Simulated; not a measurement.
# Ba2SrIrO6: a trial structure relaxed, part 2 of 2

Aim: relax Ba2SrIrO6 from this start, structure listed in a database for this formula (Fm-3m, No. 225), and see where it ends.

DFT PBE, scalar-relativistic, plane waves, PAW. The steps go on from the part before.

### 4 Variant: hubbard.sites [{species: Ir, l: d, u_eff: 2.0}], hubbard.double_counting amf

input.yaml

```yaml
crystal:
  lattice:
    - [0.0, 4.3170999239, 4.3170999239]
    - [4.3170999239, 0.0, 4.3170999239]
    - [4.3170999239, 4.3170999239, 0.0]
  atoms:
    - { symbol: Ba, position: [0.75, 0.75, 0.75] }
    - { symbol: Ba, position: [0.25, 0.25, 0.25] }
    - { symbol: Sr, position: [0.0, 0.0, 0.0] }
    - { symbol: Ir, position: [0.5, 0.5, 0.5], spin: 1.23 }
    - { symbol: O, position: [0.7245772769, 0.2754227231, 0.2754227231], spin: 0.18 }
    - { symbol: O, position: [0.7245772769, 0.2754227231, 0.7245772769], spin: 0.18 }
    - { symbol: O, position: [0.2754227231, 0.2754227231, 0.7245772769], spin: 0.18 }
    - { symbol: O, position: [0.7245772769, 0.7245772769, 0.2754227231], spin: 0.18 }
    - { symbol: O, position: [0.2754227231, 0.7245772769, 0.2754227231], spin: 0.18 }
    - { symbol: O, position: [0.2754227231, 0.7245772769, 0.7245772769], spin: 0.18 }
basis:
  ecutwfc: 420
kpoints:
  mp_grid: { grid: [8, 8, 8] }
hamiltonian:
  xc: pbe
  hubbard: { sites: [{ species: Ir, l: d, u_eff: 2.0 }], double_counting: amf }
scf:
  occupations: { method: gaussian, width: 0.1 }
output:
  forces: true
  eigenvalues: true
  stress: true
magnetization:
  spin_polarized: true
```

The run is started by

```console
$ dft run input.yaml --threads 1 --pin off --max-ram 2560MiB --backend cpu --events-out ev --progress --plain --runs-dir out
```

Output:

```text
Warning: RAYON_NUM_THREADS=1 ignored (pool sized by the plan → 1); use --threads N
Ba: projections on atomic orbitals take those of the free atom [Kr 4d10] 5s2 5p6 6s2, of charge +0.00 (hamiltonian.pseudopotentials.projection_atoms); the dataset's partial waves leave at most 9.7e-6 of an orbital's norm unspanned inside its sphere
Sr: projections on atomic orbitals take those of the free atom [Ar 3d10] 4s2 4p6 5s2, of charge +0.00 (hamiltonian.pseudopotentials.projection_atoms); the dataset's partial waves leave at most 2.8e-6 of an orbital's norm unspanned inside its sphere
Ir: projections on atomic orbitals take those of the free atom [Kr 4d10 4f14] 5s2 5p6 5d7 6s2, of charge +0.00 (hamiltonian.pseudopotentials.projection_atoms); the dataset's partial waves leave at most 8.4e-5 of an orbital's norm unspanned inside its sphere
O: projections on atomic orbitals take those of the free atom [He] 2s2 2p4, of charge +0.00 (hamiltonian.pseudopotentials.projection_atoms); the dataset's partial waves leave at most 1.9e-8 of an orbital's norm unspanned inside its sphere
Engine: dft, aarch64-unknown-linux-gnu
Pseudopotentials: kind: paw
Pseudopotential: Ba, paw, valence charge 10, recommended cutoff 420 eV (normal), Ba.paw
Pseudopotential: Sr, paw, valence charge 10, recommended cutoff 420 eV (normal), Sr.paw
Pseudopotential: Ir, paw, valence charge 17, recommended cutoff 420 eV (normal), Ir.paw
Pseudopotential: O, paw, valence charge 6, recommended cutoff 420 eV (normal), O.paw
Functional definition: PBE
  parameter kappa = 0.804
  parameter beta = 0.06672455060314922
  exchange = pbe_x(kappa = kappa, mu = beta*pi^2/3)
  correlation = pbe_c(beta = beta)
Crystal: 10 atoms, lattice volume = 160.919 Å³
Basis set: ecut = 420 eV, 3143 PW (Γ), exchange–correlation on 90×90×90 points (8 copies of the dense FFT grid, shifted against one another)
Bands: 53, of which v1, the nominal top of the filled ones, is band 42 counted from 1 (41 counted from 0)
Symmetry: 48 space group operations
Space group: Fm-3m (ITA 225), of the structure as read, at distance tolerance 5.4e-5 Å
Magnetic group: BNS 225.116 (UNI 1618), of the structure as read, at distance tolerance 5.4e-5 Å
k-points: 29 of 512
Non-local potential: Ba, projectors of the file, l = 0: 3, l = 1: 2, l = 2: 2, l = 3: 2
Non-local potential: Sr, projectors of the file, l = 0: 3, l = 1: 2, l = 2: 2
Non-local potential: Ir, projectors of the file, l = 0: 3, l = 1: 2, l = 2: 2, l = 3: 1
Non-local potential: O, projectors of the file, l = 0: 2, l = 1: 2, l = 2: 1
PAW form: soft (Blöchl's): semilocal exchange-correlation on the pseudo side does not see the compensation charge
PAW one-centre angular grid: Ba, 194 points (default); XC on 64 Gauss nodes
PAW one-centre angular grid: Sr, 110 points (default); XC on 64 Gauss nodes
PAW one-centre angular grid: Ir, 590 points (default); XC on 64 Gauss nodes
PAW one-centre angular grid: O, 110 points (default); XC on 64 Gauss nodes
Initial density: superposition of atomic densities (chi_scale 0.1, normalization cell, long waves kept (reshape's long-wave potential 0.02 eV rms))
Starting moments: Σ|m| = 2.31 μB on 7 of 10 sites
Initial wavefunctions: pseudopotential atomic-orbital guess
Functional: x = pbe(κ = 0.804, μ = 0.2195149727645171), c = pbe(β = 0.06672455060314922)
SCF iter   1: F=—  HF=-30805.128760 eV  |F-HF|=—  |Δ(HF+E_count)|=         —  Δρ=9.17e-2 (↑9.17e-2 ↓6.19e-2)  dr2=1.19e2  dr2_m=5.80e-1  M=0.591 μB ∫|m|=0.632 μB  β_m=0.30  ethr=3.10e-3  ⟨swp⟩=14.7  Hψ=18488  notcnv=0
preconditioner: auto → Kerker (q_TF=auto, 2.443 Å⁻¹)  [metal: Δε(μ)=0.006 eV  Ē_g=12.467 eV  σ=0.100 eV  W_gap=0.03  n_scr=50 (ndim 8)  ℏωp=24.3 eV  f_vac=0.000  D(μ)=6.26/eV (n_scr^D=58)]
spin=Collinear: Kerker preconditioning applied to the charge; magnetization (m = ρ↑ − ρ↓) channel mixes plain (no charge-response kernel on spin).
SCF iter   2: F=—  HF=-30793.201165 eV  |F-HF|=—  |Δ(HF+E_count)|=    1.19e1  Δρ=3.41e-2 (↑3.41e-2 ↓3.05e-2)  dr2=2.09e1  dr2_m=1.15e-1  M=1.492 μB ∫|m|=1.504 μB  β_m=0.30  ethr=3.10e-3  ⟨swp⟩=5.2  Hψ=8471  notcnv=0  defer=167
SCF iter   3: F=—  HF=-30790.257639 eV  |F-HF|=—  |Δ(HF+E_count)|=    2.94e0  Δρ=1.88e-2 (↑1.88e-2 ↓1.62e-2)  dr2=4.64e0  dr2_m=7.20e-2  M=1.876 μB ∫|m|=1.884 μB  β_m=0.30  ethr=3.10e-3  ⟨swp⟩=7.9  Hψ=9774  notcnv=0  defer=162
SCF iter   4: F=—  HF=-30789.393115 eV  |F-HF|=—  |Δ(HF+E_count)|=   8.65e-1  Δρ=1.77e-2 (↑1.77e-2 ↓1.30e-2)  dr2=1.57e0  dr2_m=6.52e-2  M=2.177 μB ∫|m|=2.185 μB  β_m=1.00  ethr=3.10e-3  ⟨swp⟩=6.9  Hψ=8886  notcnv=0  defer=211
SCF iter   5: F=—  HF=-30789.167351 eV  |F-HF|=—  |Δ(HF+E_count)|=   2.26e-1  Δρ=1.02e-2 (↑7.52e-3 ↓1.02e-2)  dr2=2.18e-1  dr2_m=6.73e-2  M=2.585 μB ∫|m|=2.613 μB  β_m=1.00  ethr=1.89e-3  ⟨swp⟩=4.4  Hψ=6073  notcnv=0  defer=195
SCF iter   6: F=—  HF=-30789.253279 eV  |F-HF|=—  |Δ(HF+E_count)|=   8.59e-2  Δρ=5.60e-3 (↑2.84e-3 ↓5.60e-3)  dr2=2.21e-1  dr2_m=1.10e-2  M=2.798 μB ∫|m|=2.835 μB  β_m=1.00  ethr=2.63e-4  ⟨swp⟩=4.2  Hψ=5591  notcnv=0  defer=197
SCF iter   7: F=—  HF=-30789.235970 eV  |F-HF|=—  |Δ(HF+E_count)|=   1.73e-2  Δρ=2.41e-3 (↑1.45e-3 ↓2.41e-3)  dr2=1.70e-2  dr2_m=1.45e-3  M=2.886 μB ∫|m|=2.930 μB  β_m=0.30  ethr=2.63e-4  ⟨swp⟩=3.7  Hψ=4612  notcnv=0  defer=194
Mixer restart at iter 7: flushing history
spin-set hold released at iteration 7 (site moments contracting): the magnetisation degrees of freedom join the quasi-Newton model from the next iteration; the mixer history was flushed
SCF iter   8: F=—  HF=-30789.250437 eV  |F-HF|=—  |Δ(HF+E_count)|=   1.45e-2  Δρ=1.81e-3 (↑1.17e-3 ↓1.81e-3)  dr2=1.02e-2  dr2_m=1.43e-3  M=2.908 μB ∫|m|=2.953 μB  β_m=0.65  ethr=2.05e-5  ⟨swp⟩=1.1  Hψ=3184  notcnv=0  defer=193
SCF iter   9: F=—  HF=-30789.268410 eV  |F-HF|=—  |Δ(HF+E_count)|=   1.80e-2  Δρ=8.80e-4 (↑4.46e-4 ↓8.80e-4)  dr2=2.78e-3  dr2_m=2.26e-4  M=2.951 μB ∫|m|=2.999 μB  β_m=0.63  ethr=1.23e-5  ⟨swp⟩=2.0  Hψ=4058  notcnv=0  defer=195
SCF iter  10: F=—  HF=-30789.268370 eV  |F-HF|=—  |Δ(HF+E_count)|=   4.04e-5  Δρ=3.62e-4 (↑3.62e-4 ↓2.45e-4)  dr2=9.79e-4  dr2_m=6.03e-5  M=2.956 μB ∫|m|=3.005 μB  β_m=0.79  ethr=3.35e-6  ⟨swp⟩=2.2  Hψ=3894  notcnv=0  defer=194
SCF iter  11: F=—  HF=-30789.268381 eV  |F-HF|=—  |Δ(HF+E_count)|=   1.09e-5  Δρ=1.37e-4 (↑1.37e-4 ↓1.10e-4)  dr2=2.44e-4  dr2_m=3.42e-6  M=2.957 μB ∫|m|=3.006 μB  β_m=0.89  ethr=1.18e-6  ⟨swp⟩=2.6  Hψ=4304  notcnv=0  defer=194
SCF iter  12: F=—  HF=-30789.268343 eV  |F-HF|=—  |Δ(HF+E_count)|=   3.81e-5  Δρ=4.74e-5 (↑4.74e-5 ↓3.44e-5)  dr2=2.43e-5  dr2_m=4.98e-7  M=2.957 μB ∫|m|=3.007 μB  β_m=0.95  ethr=2.94e-7  ⟨swp⟩=2.0  Hψ=4530  notcnv=0  defer=194
SCF iter  13: F=—  HF=-30789.268480 eV  |F-HF|=—  |Δ(HF+E_count)|=   1.38e-4  Δρ=2.00e-5 (↑9.79e-6 ↓2.00e-5)  dr2=1.69e-6  dr2_m=1.39e-7  M=2.958 μB ∫|m|=3.007 μB  β_m=0.97  ethr=2.92e-8  ⟨swp⟩=2.0  Hψ=4588  notcnv=0  defer=194
iter 14 met the thresholds in force, and the SCF goes on: an eigenvalue changes by 0.58 meV, over its tolerance of 0.50 meV (output.eigenvalues, Limitations)
SCF iter  14: F=-30789.268480 eV  HF=-30789.268480 eV  |F-HF|=3.48e-8  |Δ(HF+E_count)|=   1.79e-7  Δρ=3.07e-6 (↑2.69e-6 ↓3.07e-6)  dr2=9.59e-8  dr2_m=8.41e-10  M=2.958 μB ∫|m|=3.007 μB  β_m=0.99  ethr=1.20e-10  ⟨swp⟩=15.8  Hψ=20610  notcnv=0
SCF iter  15: F=-30789.268480 eV  HF=-30789.268480 eV  |F-HF|=7.57e-10  |Δ(HF+E_count)|=   6.45e-9  Δρ=9.45e-7 (↑9.45e-7 ↓9.02e-7)  dr2=5.74e-9  dr2_m=5.28e-10  M=2.958 μB ∫|m|=3.007 μB  ethr=1.16e-10  ⟨swp⟩=2.0  Hψ=10410  notcnv=0
SCF 1 converged in 15 iterations: F = -30789.268480 eV  dr2 = 5.74e-9
SCF converged after 15 iterations
an eigenvalue changed by more than its tolerance at an iteration that met the thresholds in force, so the SCF went on 1 time: the last check found none over its tolerance
Magnetization: 2.9576 μB (42.9788 up, 40.0212 down)
Absolute magnetization: 3.0078 μB (∫|ρ↑−ρ↓|, with the PAW one-centre terms)
Spin contamination: 0.0036 ħ² per cell (⟨S²⟩ above its minimum at these occupations)
Per-site moments (μB) at R_I (Å): [(0.0197984321940953, 1.2624695943661774), (0.019798432194094995, 1.2624695943661777), (0.002436226266127975, 0.9809476189716562), (1.0809404851713356, 0.7998560996370939), (0.17467807122865256, 0.7998560996370939), (0.17467807122865245, 0.7998560996370939), (0.1746780712286524, 0.7998560996370939), (0.17467807122865237, 0.7998560996370939), (0.17467807122865248, 0.7998560996370939), (0.17467807122865245, 0.7998560996370939)]
Free energy (F): -30789.268480 eV
Harris-Foulkes:  -30789.268480 eV  (|F-HF|=7.57e-10)
Internal energy: -30789.263900 eV  (E = F + TS)
E sigma→0 (E₀):  -30789.266190 eV
Entropy (-TS):   -0.004581 eV (-0.458 meV/atom)
Fermi energy:    9.566371 eV
--- Per-component energies (eV) ---
  E_band       = -420.732616
  E_kinetic    = 2250.140577
  E_local      = -5835.825314  (includes V_loc(G=0)·N_el)
  E_nonlocal   = 675.542187
  E_hartree    = 2172.096897
  E_xc         = -1222.214753
  E_vxc        = -1300.812252  (∫ρ·V_xc dr)
  E_hubbard    = -0.265560  (on-site DFT+U / exact-exchange correction)
  E_vhub       = -0.531118  (the Hubbard potential's part of the band-sum identity)
  E_paw        = -23314.469757  (= ΣΔE_a)
  E_vpaw       = -553.453740  (= ΣTr[D̂ρ^β])
  E_aug_tail   = 0.014553  (compensation charges beyond the density's cutoff)
  E_ewald      = -5514.282730
  E_smearing   = -0.004581  (= −TS)
  E_closure    = 0.000000  (closes the sum)
  Σ components = -30789.268480   (vs F -30789.268480, Δ=0.00e0)
DFT+U double counting: amf (around mean field; hamiltonian.hubbard.double_counting)
--- Forces (eV/Å), atoms counted from 1 ---
  atom   1  Ba    -0.00000000    -0.00000000     0.00000000
  atom   2  Ba    -0.00000000    -0.00000000    -0.00000000
  atom   3  Sr    -0.00000000     0.00000000    -0.00000000
  atom   4  Ir     0.00000000    -0.00000000    -0.00000000
  atom   5  O      0.00633317    -0.00000000    -0.00000000
  atom   6  O     -0.00000000    -0.00633317    -0.00000000
  atom   7  O      0.00000000     0.00000000     0.00633317
  atom   8  O     -0.00000000     0.00000000    -0.00633317
  atom   9  O      0.00000000     0.00633317    -0.00000000
  atom  10  O     -0.00633317     0.00000000    -0.00000000
  max |Σ_I F_I| component: 5.27e-18 eV/Å
--- Stress (GPa, compression-positive) ---
        0.036230       0.000000       0.000000
        0.000000       0.036230      -0.000000
       -0.000000      -0.000000       0.036230
  P = ⅓ Tr σ = 0.0362 GPa (0.362 kbar)
--- Band table (eV; the first three rows and the last of 58) ---
  k-point 0 ↑: bands = ["-85.0709", "-41.9226", "-41.9226", "-41.9226", "-22.8690", "-17.0113", "-16.9308", "-8.4395", "-7.7867", "-7.7867", "-7.7867", "-7.7378", "-7.7378", "-4.6727", "-4.6727", "-4.6727", "-2.4641", "-2.4641", "-2.4641", "-2.0658", "-2.0658", "-2.0658", "3.6081", "3.6081", "3.7554", "3.7554", "3.7554", "4.1361", "6.6556", "6.6556", "6.6556", "7.5757", "7.5757", "7.5757", "8.1159", "8.1159", "8.1159", "8.5164", "8.5164", "8.5164", "9.0235", "9.0235", "9.0235", "13.0611", "13.0611", "13.8306", "13.8306", "13.8365", "14.5498", "14.5498", "14.5498", "15.0258", "15.0258"]
  k-point 1 ↑: bands = ["-85.0709", "-41.9226", "-41.9226", "-41.9226", "-22.8689", "-17.0080", "-16.9335", "-8.4939", "-7.8868", "-7.8868", "-7.7324", "-7.6310", "-7.6310", "-4.7012", "-4.6892", "-4.6892", "-2.4398", "-2.4398", "-2.4044", "-2.0713", "-2.0713", "-2.0569", "3.6719", "3.6719", "3.7111", "3.7436", "3.7436", "4.2302", "6.5390", "6.6047", "6.6047", "7.4841", "7.4841", "7.5995", "7.9539", "8.0439", "8.0439", "8.4609", "8.4609", "8.4872", "9.0177", "9.0731", "9.0731", "13.2196", "13.2196", "13.9143", "13.9143", "14.0612", "14.5722", "14.6640", "14.6640", "15.0944", "15.0944"]
  k-point 2 ↑: bands = ["-85.0709", "-41.9226", "-41.9226", "-41.9226", "-22.8686", "-16.9986", "-16.9415", "-8.6040", "-7.9851", "-7.9851", "-7.6191", "-7.5164", "-7.5164", "-4.7758", "-4.7291", "-4.7291", "-2.3745", "-2.3745", "-2.2575", "-2.0912", "-2.0912", "-2.0293", "3.6033", "3.7113", "3.7113", "3.8423", "3.8423", "4.4833", "6.2395", "6.4610", "6.4610", "7.2893", "7.2893", "7.5804", "7.6643", "7.8946", "7.8946", "8.3247", "8.3247", "8.4090", "9.0116", "9.1717", "9.1717", "13.6274", "13.6274", "14.1349", "14.1349", "14.5164", "14.7368", "14.8753", "14.8753", "15.3129", "15.3129"]
  k-point 28 ↓: bands = ["-84.2032", "-40.8558", "-40.8558", "-40.8558", "-22.8650", "-16.9522", "-16.9522", "-8.3842", "-7.6975", "-7.5703", "-7.5703", "-7.5606", "-7.1615", "-4.7893", "-4.5738", "-4.5738", "-2.1085", "-2.1026", "-2.1026", "-2.0788", "-2.0105", "-1.9943", "3.6665", "3.9793", "4.4518", "4.4518", "4.6548", "4.8366", "6.1810", "6.6267", "6.6267", "7.5685", "7.5685", "7.8329", "7.8884", "7.9409", "7.9409", "7.9938", "8.5901", "8.5901", "10.1096", "10.1096", "10.5507", "13.5854", "14.2711", "15.1140", "15.1140", "15.4037", "15.6279", "15.7404", "15.7404", "15.9536", "15.9536"]
Occupation matrices written to <dir>
```

Wall time 71 s (1 thread of Arm Neoverse V1, shared host); peak memory 0.82 GiB.

| run | ending | energy change | pressure (GPa) | gap (eV) | abs. moment (μB) | force (eV/Å) | cycles | time |
| --- | --- | --- | --- | --- | --- | --- | --- | --- |
| step 3 | converged | 0 | 0.0 | 0.00 | 2.94 | 0.00 | - | 5 min |
| variant | converged | -25.0 meV/atom (Hubbard term changed: no physical gain or loss) | 0.0 | 0.00 | 3.01 | 0.01 | 15 | 71 s |

Changing the Hubbard U and double counting of the Hubbard term moves the energy by -25.0 meV/atom, and the absolute moment goes from 2.94 to 3.01 μB. The U term adds an energy of its own, so the shift says nothing about which run is better.

### 5 Results

This closing draws on all 2 parts. Changes of volume or cell count from the first structure of part 1.

Formation energies count from the elements, computed with the same settings in runs not shown here.

| quantity | value |
| --- | --- |
| cell (conventional) | a = 8.634 Å, b = 8.634 Å, c = 8.634 Å, α = 90.00°, β = 90.00°, γ = 90.00° |
| space group | Fm-3m (No. 225) |
| volume | 16.09 Å³/atom |
| gap on the mesh | none (metal) |
| formation energy from the elements | -2.059 eV/atom |
| largest moment | 1.10 μB |

In words: The space group stayed Fm-3m, and from the first guess the volume went from 16.31 to 16.09 Å³/atom. With -2.06 eV/atom it lies under the elements, which doesn't yet make it stable against other compounds of them. The runs treat Ir without spin-orbit coupling.
